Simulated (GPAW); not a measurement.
The system is AlFe3B.

```
CELL_PARAMETERS angstrom
3.82232 0.00000 0.00000
0.00000 3.82232 0.00000
0.00000 0.00000 3.82232
ATOMIC_POSITIONS crystal
Fe 0.00000 0.00000 0.50000
Fe 0.00000 0.50000 0.00000
Fe 0.50000 0.00000 0.00000
Al 0.50000 0.50000 0.50000
B 0.00000 0.00000 0.00000
```

The cell comes from a database or a generator and needn't be the stable form of this composition.

Base run:

```yaml
Program: GPAW 26.7.0
Functional: PBEsol
Potentials_or_basis: PAW data sets generated in the run's folder for this functional
Cutoff: 800 eV
Basis: pw
k_mesh: 7 × 7 × 7
Occupations: fermi-dirac, width 0.05 eV
Spin: collinear spin, ferromagnetic start
Starting_moments: "[3.0, 3.0, 3.0, 0.0, 0.0] μB"
Hubbard_terms: Fe d U = 8 eV
```

Its results: pressure 42.1 GPa; net moment 9.26 μB per cell; site moments Fe +3.31; Al -0.16; B -0.06 μB.

Question: After a change of settings the same cell gave: pressure 5.4 GPa; net moment 6.32 μB per cell; site moments Fe +2.31; Al -0.11; B -0.09 μB. Which change was it?
A. hubbard terms from Fe d U = 8 eV to Fe d U = 4 eV
B. hubbard terms from Fe d U = 8 eV to Fe d U = 2 eV
C. hubbard terms from Fe d U = 8 eV to none

Answer: B.

Caveats: the U is typed as a test and isn't derived for this compound; the pressure on the cell as given is tens of GPa (some runs).

Not every run made on this cell is shown here.

Wall-clock times with 5 atoms in the input: PBEsol band structure, 3.5 min; PBEsol+U band structure (6 runs), 3.5 to 4.4 min each. They ran on one thread of Arm Neoverse V2. Each time covers all that its run computed. The hosts were shared with other jobs, which can slow a run.
